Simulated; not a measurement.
# HfH₂ (quintet): PBE, r2SCAN, PBE0, B3LYP, wB97M-V, HSE06 over vertical spin and charge gaps, def2-TZVP

Aim: run HfH₂ (quintet) with these functionals over vertical spin and charge gaps, and hold them against the top wave-function level at the same points.

Computed with an electronic-structure code, Gaussian basis. Level: def2-TZVP, all electrons in the functionals.

To be run: PBE, r2SCAN, PBE0, B3LYP, wB97M-V, HSE06, at charge 0, quintet; charge 0, triplet; charge 0, septet; charge 1, quartet; charge 1, sextet (not every functional at every point).

25 further runs of the same task are left out: 10 for a known fault of the program, 6 that didn't finish, 9 set aside as unsound or not needed.

## (1) What is computed

The geometry is a PBE0/def2-TZVP stationary point (not a proven minimum). No spin-orbit coupling is included. Elements past krypton take def2 core potentials.

3 atoms, charge 0, spin multiplicity 5.

Atoms are counted from 1 here; the program's logs count them from 0.

Bond lengths: Hf1–H2 1.961 Å, Hf1–H3 1.961 Å. Angles: H2–Hf1–H3 180.0°.

No dispersion term is added; wB97M-V holds VV10 nonlocal correlation. B3LYP takes the VWN-RPA correlation. HSE06 is the plane-wave form.

The geometry shown and the zero of energy belong to the point charge 0, quintet. The yardstick, UCCSD(T), and other wave-function levels (R restricted, U unrestricted, valence and pair active spaces) come from earlier runs.

## (2) PBE, charge 0, quintet

in.yaml

```yaml
crystal:
  periodic: [false, false, false]
  atoms:
    - {symbol: Hf, position_ang: [0.000000, 0.000000, 0.000000]}
    - {symbol: H, position_ang: [0.000000, 0.000000, -1.961100]}
    - {symbol: H, position_ang: [0.000000, 0.000000, 1.961100]}
basis:
  gaussian: {orbitals: def2-TZVP}
magnetization: {spin_polarized: true, initial_magnetization: 4}
hamiltonian: {xc: {name: PBE}}
output: {orbitals: {seedname: orbitals}}
```

Launch:

```bash
> dft run in.yaml --threads 1 --pin off --events-out ev --progress --plain --max-ram 2393MiB
```

Standard output, shortened:

```text
Functional definition: PBE
  name "PBE"
  cite "Perdew, Burke & Ernzerhof, Phys. Rev. Lett. 77, 3865 (1996) doi:10.1103/PhysRevLett.77.3865"
  parent pbe
[...]
433 factors; their error is unknown
[...]
mean field -1332.60729526 eV, -48.9724148271 hartree, gradient 5.5e-6 eV, S^2 6.002818; 18 other end points of the search recorded, 0 dependent functions left out
reference -1332.60734312 eV, -48.9724165860 hartree; 9, 5 occupied and 43, 47 virtual orbitals, 433 factors
Total energy: -1332.60734312 eV, -48.9724165860 hartree
```

Run time: 13 s. Hardware: 1 thread of Arm Neoverse V2, shared host.

From the report: ⟨S²⟩ of the determinant 6.003 (pure quintet: 6.00).

## (3) PBE, charge 0, triplet

Edit in.yaml of step 2 so:

```diff
@@ -8,3 +8,3 @@
   gaussian: {orbitals: def2-TZVP}
-magnetization: {spin_polarized: true, initial_magnetization: 4}
+magnetization: {spin_polarized: true, initial_magnetization: 2}
 hamiltonian: {xc: {name: PBE}}
```

Launched as before.

Standard output, shortened:

```text
Functional definition: PBE
  name "PBE"
  cite "Perdew, Burke & Ernzerhof, Phys. Rev. Lett. 77, 3865 (1996) doi:10.1103/PhysRevLett.77.3865"
  parent pbe
[...]
433 factors; their error is unknown
[...]
mean field -1334.85988031 eV, -49.0551958009 hartree, gradient 1.3e-5 eV, S^2 2.001303; 7 other end points of the search recorded, 0 dependent functions left out
reference -1334.85992298 eV, -49.0551973689 hartree; 8, 6 occupied and 44, 46 virtual orbitals, 433 factors
Total energy: -1334.85992298 eV, -49.0551973689 hartree
```

It took 6.5 s on 1 thread of Arm Neoverse V2, shared host.

From the report: ⟨S²⟩ of the determinant 2.001 (pure triplet: 2.00).

From charge 0, quintet: -51.9 kcal/mol.

## (4) PBE, charge 0, septet

Edit in.yaml of step 3 so:

```diff
@@ -8,3 +8,3 @@
   gaussian: {orbitals: def2-TZVP}
-magnetization: {spin_polarized: true, initial_magnetization: 2}
+magnetization: {spin_polarized: true, initial_magnetization: 6}
 hamiltonian: {xc: {name: PBE}}
```

Same command.

Standard output, shortened:

```text
Functional definition: PBE
  name "PBE"
  cite "Perdew, Burke & Ernzerhof, Phys. Rev. Lett. 77, 3865 (1996) doi:10.1103/PhysRevLett.77.3865"
  parent pbe
[...]
433 factors; their error is unknown
[...]
mean field -1328.27982063 eV, -48.8133830676 hartree, gradient 2.0e-5 eV, S^2 12.000725; 10 other end points of the search recorded, 0 dependent functions left out
reference -1328.27987320 eV, -48.8133849997 hartree; 10, 4 occupied and 42, 48 virtual orbitals, 433 factors
Total energy: -1328.27987320 eV, -48.8133849997 hartree
```

Wall time 6 s (1 thread of Arm Neoverse V2, shared host).

From the report: ⟨S²⟩ of the determinant 12.001 (pure septet: 12.00).

From charge 0, quintet: +99.8 kcal/mol.

## (5) PBE, charge 1, quartet

Edit in.yaml of step 4 so:

```diff
@@ -8,3 +8,4 @@
   gaussian: {orbitals: def2-TZVP}
-magnetization: {spin_polarized: true, initial_magnetization: 6}
+total_charge: 1
+magnetization: {spin_polarized: true, initial_magnetization: 3}
 hamiltonian: {xc: {name: PBE}}
```

Same command.

Standard output, shortened:

```text
Functional definition: PBE
  name "PBE"
  cite "Perdew, Burke & Ernzerhof, Phys. Rev. Lett. 77, 3865 (1996) doi:10.1103/PhysRevLett.77.3865"
  parent pbe
[...]
433 factors; their error is unknown
[...]
mean field -1326.24644343 eV, -48.7386578340 hartree, gradient 1.2e-5 eV, S^2 3.755975; 15 other end points of the search recorded, 0 dependent functions left out
reference -1326.24648820 eV, -48.7386594791 hartree; 8, 5 occupied and 44, 47 virtual orbitals, 433 factors
Total energy: -1326.24648820 eV, -48.7386594791 hartree
```

Wall time 10 s (1 thread of Arm Neoverse V2, shared host).

From the report: ⟨S²⟩ of the determinant 3.756 (pure quartet: 3.75).

From charge 0, quintet: +146.7 kcal/mol.

## (6) PBE, charge 1, sextet

Edit in.yaml of step 5 so:

```diff
@@ -9,3 +9,3 @@
 total_charge: 1
-magnetization: {spin_polarized: true, initial_magnetization: 3}
+magnetization: {spin_polarized: true, initial_magnetization: 5}
 hamiltonian: {xc: {name: PBE}}
```

Launched as before.

Standard output, shortened:

```text
Functional definition: PBE
  name "PBE"
  cite "Perdew, Burke & Ernzerhof, Phys. Rev. Lett. 77, 3865 (1996) doi:10.1103/PhysRevLett.77.3865"
  parent pbe
[...]
433 factors; their error is unknown
[...]
mean field -1322.65724979 eV, -48.6067574003 hartree, gradient 6.1e-6 eV, S^2 8.750629; 21 other end points of the search recorded, 0 dependent functions left out
reference -1322.65729921 eV, -48.6067592167 hartree; 9, 4 occupied and 43, 48 virtual orbitals, 433 factors
Total energy: -1322.65729921 eV, -48.6067592167 hartree
```

Run time: 11 s. Hardware: 1 thread of Arm Neoverse V2, shared host.

From the report: ⟨S²⟩ of the determinant 8.751 (pure sextet: 8.75).

From charge 0, quintet: +229.5 kcal/mol.

## (7) r2SCAN, charge 0, quintet

Edit in.yaml of step 6 so:

```diff
@@ -8,5 +8,3 @@
   gaussian: {orbitals: def2-TZVP}
-total_charge: 1
-magnetization: {spin_polarized: true, initial_magnetization: 5}
-hamiltonian: {xc: {name: PBE}}
-output: {orbitals: {seedname: orbitals}}
+magnetization: {spin_polarized: true, initial_magnetization: 4}
+hamiltonian: {xc: {name: r2SCAN}}
```

Same command.

Standard output, shortened:

```text
Functional definition: r2SCAN
  name "r2SCAN"
  cite "Furness, Kaplan, Ning, Perdew & Sun, J. Phys. Chem. Lett. 11, 8208 (2020) doi:10.1021/acs.jpclett.0c02405"
  cite "Furness, Kaplan, Ning, Perdew & Sun, J. Phys. Chem. Lett. 11, 9248 (2020) doi:10.1021/acs.jpclett.0c03077"
  parent r2scan
[...]
433 factors; their error is unknown
[...]
mean field -1332.87126843 eV, -48.9821156623 hartree, gradient 9.3e-6 eV, S^2 6.008797; 21 other end points of the search recorded, 0 dependent functions left out
reference -1332.87128999 eV, -48.9821164544 hartree; 9, 5 occupied and 43, 47 virtual orbitals, 433 factors
Total energy: -1332.87128999 eV, -48.9821164544 hartree
```

Wall time 36 s (1 thread of Arm Neoverse V2, shared host).

From the report: ⟨S²⟩ of the determinant 6.009 (pure quintet: 6.00).

## (8) r2SCAN, charge 0, triplet

Edit in.yaml of step 7 so:

```diff
@@ -8,3 +8,3 @@
   gaussian: {orbitals: def2-TZVP}
-magnetization: {spin_polarized: true, initial_magnetization: 4}
+magnetization: {spin_polarized: true, initial_magnetization: 2}
 hamiltonian: {xc: {name: r2SCAN}}
```

Launched as before.

Standard output, shortened:

```text
Functional definition: r2SCAN
  name "r2SCAN"
  cite "Furness, Kaplan, Ning, Perdew & Sun, J. Phys. Chem. Lett. 11, 8208 (2020) doi:10.1021/acs.jpclett.0c02405"
  cite "Furness, Kaplan, Ning, Perdew & Sun, J. Phys. Chem. Lett. 11, 9248 (2020) doi:10.1021/acs.jpclett.0c03077"
  parent r2scan
[...]
433 factors; their error is unknown
[...]
mean field -1335.20089211 eV, -49.0677277533 hartree, gradient 1.2e-5 eV, S^2 2.002510; 9 other end points of the search recorded, 0 dependent functions left out
reference -1335.20090967 eV, -49.0677283986 hartree; 8, 6 occupied and 44, 46 virtual orbitals, 433 factors
Total energy: -1335.20090967 eV, -49.0677283986 hartree
```

Wall time 14 s (1 thread of Arm Neoverse V2, shared host).

From the report: ⟨S²⟩ of the determinant 2.003 (pure triplet: 2.00).

From charge 0, quintet: -53.7 kcal/mol.

## (9) r2SCAN, charge 0, septet

Edit in.yaml of step 8 so:

```diff
@@ -8,3 +8,3 @@
   gaussian: {orbitals: def2-TZVP}
-magnetization: {spin_polarized: true, initial_magnetization: 2}
+magnetization: {spin_polarized: true, initial_magnetization: 6}
 hamiltonian: {xc: {name: r2SCAN}}
```

The command is unchanged.

Standard output, shortened:

```text
Functional definition: r2SCAN
  name "r2SCAN"
  cite "Furness, Kaplan, Ning, Perdew & Sun, J. Phys. Chem. Lett. 11, 8208 (2020) doi:10.1021/acs.jpclett.0c02405"
  cite "Furness, Kaplan, Ning, Perdew & Sun, J. Phys. Chem. Lett. 11, 9248 (2020) doi:10.1021/acs.jpclett.0c03077"
  parent r2scan
[...]
433 factors; their error is unknown
[...]
mean field -1328.63896524 eV, -48.8265813888 hartree, gradient 1.5e-5 eV, S^2 12.001908; 13 other end points of the search recorded, 0 dependent functions left out
reference -1328.63898732 eV, -48.8265822001 hartree; 10, 4 occupied and 42, 48 virtual orbitals, 433 factors
Total energy: -1328.63898732 eV, -48.8265822001 hartree
```

Run time: 19 s. Hardware: 1 thread of Arm Neoverse V2, shared host.

From the report: ⟨S²⟩ of the determinant 12.002 (pure septet: 12.00).

From charge 0, quintet: +97.6 kcal/mol.

## (10) r2SCAN, charge 1, quartet

Edit in.yaml of step 9 so:

```diff
@@ -8,3 +8,4 @@
   gaussian: {orbitals: def2-TZVP}
-magnetization: {spin_polarized: true, initial_magnetization: 6}
+total_charge: 1
+magnetization: {spin_polarized: true, initial_magnetization: 3}
 hamiltonian: {xc: {name: r2SCAN}}
```

Launched as before.

Standard output, shortened:

```text
Functional definition: r2SCAN
  name "r2SCAN"
  cite "Furness, Kaplan, Ning, Perdew & Sun, J. Phys. Chem. Lett. 11, 8208 (2020) doi:10.1021/acs.jpclett.0c02405"
  cite "Furness, Kaplan, Ning, Perdew & Sun, J. Phys. Chem. Lett. 11, 9248 (2020) doi:10.1021/acs.jpclett.0c03077"
  parent r2scan
[...]
433 factors; their error is unknown
[...]
mean field -1326.54775401 eV, -48.7497307936 hartree, gradient 2.3e-6 eV, S^2 3.765236; 16 other end points of the search recorded, 0 dependent functions left out
reference -1326.54776993 eV, -48.7497313785 hartree; 8, 5 occupied and 44, 47 virtual orbitals, 433 factors
Total energy: -1326.54776993 eV, -48.7497313785 hartree
```

It took 43 s on 1 thread of Arm Neoverse V2, shared host.

From the report: ⟨S²⟩ of the determinant 3.765 (pure quartet: 3.75).

From charge 0, quintet: +145.8 kcal/mol.

## (11) r2SCAN, charge 1, sextet

Edit in.yaml of step 10 so:

```diff
@@ -9,3 +9,3 @@
 total_charge: 1
-magnetization: {spin_polarized: true, initial_magnetization: 3}
+magnetization: {spin_polarized: true, initial_magnetization: 5}
 hamiltonian: {xc: {name: r2SCAN}}
```

The command is unchanged.

Standard output, shortened:

```text
Functional definition: r2SCAN
  name "r2SCAN"
  cite "Furness, Kaplan, Ning, Perdew & Sun, J. Phys. Chem. Lett. 11, 8208 (2020) doi:10.1021/acs.jpclett.0c02405"
  cite "Furness, Kaplan, Ning, Perdew & Sun, J. Phys. Chem. Lett. 11, 9248 (2020) doi:10.1021/acs.jpclett.0c03077"
  parent r2scan
[...]
433 factors; their error is unknown
[...]
mean field -1323.00286674 eV, -48.6194585890 hartree, gradient 3.6e-6 eV, S^2 8.751559; 22 other end points of the search recorded, 0 dependent functions left out
reference -1323.00288484 eV, -48.6194592544 hartree; 9, 4 occupied and 43, 48 virtual orbitals, 433 factors
Total energy: -1323.00288484 eV, -48.6194592544 hartree
```

Run time: 33 s. Hardware: 1 thread of Arm Neoverse V2, shared host.

From the report: ⟨S²⟩ of the determinant 8.752 (pure sextet: 8.75).

From charge 0, quintet: +227.6 kcal/mol.

## (12) PBE0, charge 0, quintet

Edit in.yaml of step 11 so:

```diff
@@ -8,4 +8,4 @@
   gaussian: {orbitals: def2-TZVP}
-total_charge: 1
-magnetization: {spin_polarized: true, initial_magnetization: 5}
-hamiltonian: {xc: {name: r2SCAN}}
+magnetization: {spin_polarized: true, initial_magnetization: 4}
+hamiltonian: {xc: {name: PBE0}}
+output: {orbitals: {seedname: orbitals}}
```

Launched as before.

Standard output, shortened:

```text
Functional definition: PBE0
  name "PBE0"
  cite "Adamo & Barone, J. Chem. Phys. 110, 6158 (1999) doi:10.1063/1.478522"
  cite "Perdew, Burke & Ernzerhof, Phys. Rev. Lett. 77, 3865 (1996) doi:10.1103/PhysRevLett.77.3865"
  parent pbe
[...]
481 factors; their error is unknown
[...]
mean field -1331.64656240 eV, -48.9371085457 hartree, gradient 3.8e-6 eV, S^2 6.008022; 8 other end points of the search recorded, 0 dependent functions left out
reference -1331.64659801 eV, -48.9371098542 hartree; 9, 5 occupied and 43, 47 virtual orbitals, 481 factors
Total energy: -1331.64659801 eV, -48.9371098542 hartree
```

Run time: 6.5 s. Hardware: 1 thread of Arm Neoverse V2, shared host.

From the report: ⟨S²⟩ of the determinant 6.008 (pure quintet: 6.00).

Orbitals, density, ELF and potential are computed afterwards from the orbital file.

Frontier orbitals at PBE0/def2-TZVP (alpha spin), with the share of their density that lies nearest to each atom:

```
orbital  energy (eV)                     lies on
 HOMO-1        -4.04   Hf1 81 %; H2 11 %; H3 8 %
   HOMO        -4.04   Hf1 81 %; H2 11 %; H3 8 %
   LUMO        -1.19  Hf1 77 %; H2 13 %; H3 10 %
```

ELF in a plane through or near 3 of the atoms.

Ten even steps from '0' (0.00) to '9' (1.00):
```
0000000000000112210000000000
0000000000001234431000000000
0000000000001234542000000000
0000000000001234542110000000
0000001110001134532111000000
0000136541000134332455310000
0001489984102355324889741000
0003899996215787326999983000
0005999998337778328999995000
0006999998457208439999996100
0006999998456108439999996100
0005999998348778328999995000
0003799996237775116999983000
0001479874235532013899841000
0000135542334310001455310000
0000001112354311000111000000
0000000112454321000000000000
0000000002454321000000000000
0000000002344321000000000000
0000000000122110000000000000
```
The map spans 9.1 Å across and 5.2 Å up, centred on the molecule. Atoms in the plane (x, y in Å): Hf1 (0.0, 0.0), H2 (-2.0, 0.0), H3 (2.0, 0.0).

On the surface of density 0.002 e/bohr³ the electrostatic potential runs from -0.02 to 1.56 V.

The spin density lies nearest to Hf1 62 %; H2, H3 about 19 % each.

## (13) PBE0, charge 0, triplet

Edit in.yaml of step 12 so:

```diff
@@ -8,3 +8,3 @@
   gaussian: {orbitals: def2-TZVP}
-magnetization: {spin_polarized: true, initial_magnetization: 4}
+magnetization: {spin_polarized: true, initial_magnetization: 2}
 hamiltonian: {xc: {name: PBE0}}
```

Launched as before.

Standard output, shortened:

```text
Functional definition: PBE0
  name "PBE0"
  cite "Adamo & Barone, J. Chem. Phys. 110, 6158 (1999) doi:10.1063/1.478522"
  cite "Perdew, Burke & Ernzerhof, Phys. Rev. Lett. 77, 3865 (1996) doi:10.1103/PhysRevLett.77.3865"
  parent pbe
[...]
481 factors; their error is unknown
[...]
mean field -1334.23251526 eV, -49.0321405607 hartree, gradient 1.4e-5 eV, S^2 2.001701; 6 other end points of the search recorded, 0 dependent functions left out
reference -1334.23254730 eV, -49.0321417378 hartree; 8, 6 occupied and 44, 46 virtual orbitals, 481 factors
Total energy: -1334.23254730 eV, -49.0321417378 hartree
```

Run time: 4 s. Hardware: 1 thread of Arm Neoverse V2, shared host.

From the report: ⟨S²⟩ of the determinant 2.002 (pure triplet: 2.00).

From charge 0, quintet: -59.6 kcal/mol.

## (14) PBE0, charge 0, septet

Edit in.yaml of step 13 so:

```diff
@@ -8,3 +8,3 @@
   gaussian: {orbitals: def2-TZVP}
-magnetization: {spin_polarized: true, initial_magnetization: 2}
+magnetization: {spin_polarized: true, initial_magnetization: 6}
 hamiltonian: {xc: {name: PBE0}}
```

Same command.

Standard output, shortened:

```text
Functional definition: PBE0
  name "PBE0"
  cite "Adamo & Barone, J. Chem. Phys. 110, 6158 (1999) doi:10.1063/1.478522"
  cite "Perdew, Burke & Ernzerhof, Phys. Rev. Lett. 77, 3865 (1996) doi:10.1103/PhysRevLett.77.3865"
  parent pbe
[...]
481 factors; their error is unknown
[...]
mean field -1327.50319873 eV, -48.7848427393 hartree, gradient 2.0e-5 eV, S^2 12.001338; 3 other end points of the search recorded, 0 dependent functions left out
reference -1327.50323833 eV, -48.7848441947 hartree; 10, 4 occupied and 42, 48 virtual orbitals, 481 factors
Total energy: -1327.50323833 eV, -48.7848441947 hartree
```

Wall time 1.6 s (1 thread of Arm Neoverse V2, shared host).

From the report: ⟨S²⟩ of the determinant 12.001 (pure septet: 12.00).

From charge 0, quintet: +95.5 kcal/mol.

## (15) PBE0, charge 1, quartet

Edit in.yaml of step 14 so:

```diff
@@ -8,3 +8,4 @@
   gaussian: {orbitals: def2-TZVP}
-magnetization: {spin_polarized: true, initial_magnetization: 6}
+total_charge: 1
+magnetization: {spin_polarized: true, initial_magnetization: 3}
 hamiltonian: {xc: {name: PBE0}}
```

Same command.

Standard output, shortened:

```text
Functional definition: PBE0
  name "PBE0"
  cite "Adamo & Barone, J. Chem. Phys. 110, 6158 (1999) doi:10.1063/1.478522"
  cite "Perdew, Burke & Ernzerhof, Phys. Rev. Lett. 77, 3865 (1996) doi:10.1103/PhysRevLett.77.3865"
  parent pbe
[...]
481 factors; their error is unknown
[...]
mean field -1325.42567071 eV, -48.7084949929 hartree, gradient 1.3e-6 eV, S^2 3.764590; 4 other end points of the search recorded, 0 dependent functions left out
reference -1325.42570417 eV, -48.7084962223 hartree; 8, 5 occupied and 44, 47 virtual orbitals, 481 factors
Total energy: -1325.42570417 eV, -48.7084962223 hartree
```

Run time: 7 s. Hardware: 1 thread of Arm Neoverse V2, shared host.

From the report: ⟨S²⟩ of the determinant 3.765 (pure quartet: 3.75).

From charge 0, quintet: +143.5 kcal/mol.

## (16) PBE0, charge 1, sextet

Edit in.yaml of step 15 so:

```diff
@@ -9,3 +9,3 @@
 total_charge: 1
-magnetization: {spin_polarized: true, initial_magnetization: 3}
+magnetization: {spin_polarized: true, initial_magnetization: 5}
 hamiltonian: {xc: {name: PBE0}}
```

Launched as before.

Standard output, shortened:

```text
Functional definition: PBE0
  name "PBE0"
  cite "Adamo & Barone, J. Chem. Phys. 110, 6158 (1999) doi:10.1063/1.478522"
  cite "Perdew, Burke & Ernzerhof, Phys. Rev. Lett. 77, 3865 (1996) doi:10.1103/PhysRevLett.77.3865"
  parent pbe
[...]
481 factors; their error is unknown
[...]
mean field -1322.02359094 eV, -48.5834708674 hartree, gradient 5.0e-6 eV, S^2 8.751064; 8 other end points of the search recorded, 0 dependent functions left out
reference -1322.02362810 eV, -48.5834722328 hartree; 9, 4 occupied and 43, 48 virtual orbitals, 481 factors
Total energy: -1322.02362810 eV, -48.5834722328 hartree
```

Wall time 4.7 s (1 thread of Arm Neoverse V2, shared host).

From the report: ⟨S²⟩ of the determinant 8.751 (pure sextet: 8.75).

From charge 0, quintet: +221.9 kcal/mol.

## (17) B3LYP, charge 0, quintet

Edit in.yaml of step 16 so:

```diff
@@ -8,5 +8,3 @@
   gaussian: {orbitals: def2-TZVP}
-total_charge: 1
-magnetization: {spin_polarized: true, initial_magnetization: 5}
-hamiltonian: {xc: {name: PBE0}}
-output: {orbitals: {seedname: orbitals}}
+magnetization: {spin_polarized: true, initial_magnetization: 4}
+hamiltonian: {xc: {name: B3LYP}}
```

Launched as before.

Standard output, shortened:

```text
Functional definition: B3LYP
  name "B3LYP"
  cite "Stephens, Devlin, Chabalowski & Frisch, J. Phys. Chem. 98, 11623 (1994) doi:10.1021/j100096a001"
  cite "Becke, Phys. Rev. A 38, 3098 (1988) doi:10.1103/PhysRevA.38.3098"
  cite "Lee, Yang & Parr, Phys. Rev. B 37, 785 (1988) doi:10.1103/PhysRevB.37.785"
  cite "Vosko, Wilk & Nusair, Can. J. Phys. 58, 1200 (1980) doi:10.1139/p80-159"
[...]
461 factors; their error is unknown
[...]
mean field -1332.70127986 eV, -48.9758686975 hartree, gradient 3.6e-6 eV, S^2 6.007966; 12 other end points of the search recorded, 0 dependent functions left out
reference -1332.70149583 eV, -48.9758766343 hartree; 9, 5 occupied and 43, 47 virtual orbitals, 461 factors
Total energy: -1332.70149583 eV, -48.9758766343 hartree
```

It took 10 s on 1 thread of Arm Neoverse V2, shared host.

From the report: ⟨S²⟩ of the determinant 6.008 (pure quintet: 6.00).

## (18) B3LYP, charge 0, triplet

Edit in.yaml of step 17 so:

```diff
@@ -8,3 +8,3 @@
   gaussian: {orbitals: def2-TZVP}
-magnetization: {spin_polarized: true, initial_magnetization: 4}
+magnetization: {spin_polarized: true, initial_magnetization: 2}
 hamiltonian: {xc: {name: B3LYP}}
```

Same command.

Standard output, shortened:

```text
Functional definition: B3LYP
  name "B3LYP"
  cite "Stephens, Devlin, Chabalowski & Frisch, J. Phys. Chem. 98, 11623 (1994) doi:10.1021/j100096a001"
  cite "Becke, Phys. Rev. A 38, 3098 (1988) doi:10.1103/PhysRevA.38.3098"
  cite "Lee, Yang & Parr, Phys. Rev. B 37, 785 (1988) doi:10.1103/PhysRevB.37.785"
  cite "Vosko, Wilk & Nusair, Can. J. Phys. 58, 1200 (1980) doi:10.1139/p80-159"
[...]
461 factors; their error is unknown
[...]
mean field -1335.39978690 eV, -49.0750370022 hartree, gradient 8.1e-6 eV, S^2 2.001108; 7 other end points of the search recorded, 0 dependent functions left out
reference -1335.40000297 eV, -49.0750449426 hartree; 8, 6 occupied and 44, 46 virtual orbitals, 461 factors
Total energy: -1335.40000297 eV, -49.0750449426 hartree
```

Run time: 4.2 s. Hardware: 1 thread of Arm Neoverse V2, shared host.

From the report: ⟨S²⟩ of the determinant 2.001 (pure triplet: 2.00).

From charge 0, quintet: -62.2 kcal/mol.

(Continued in part 2 of 2.)
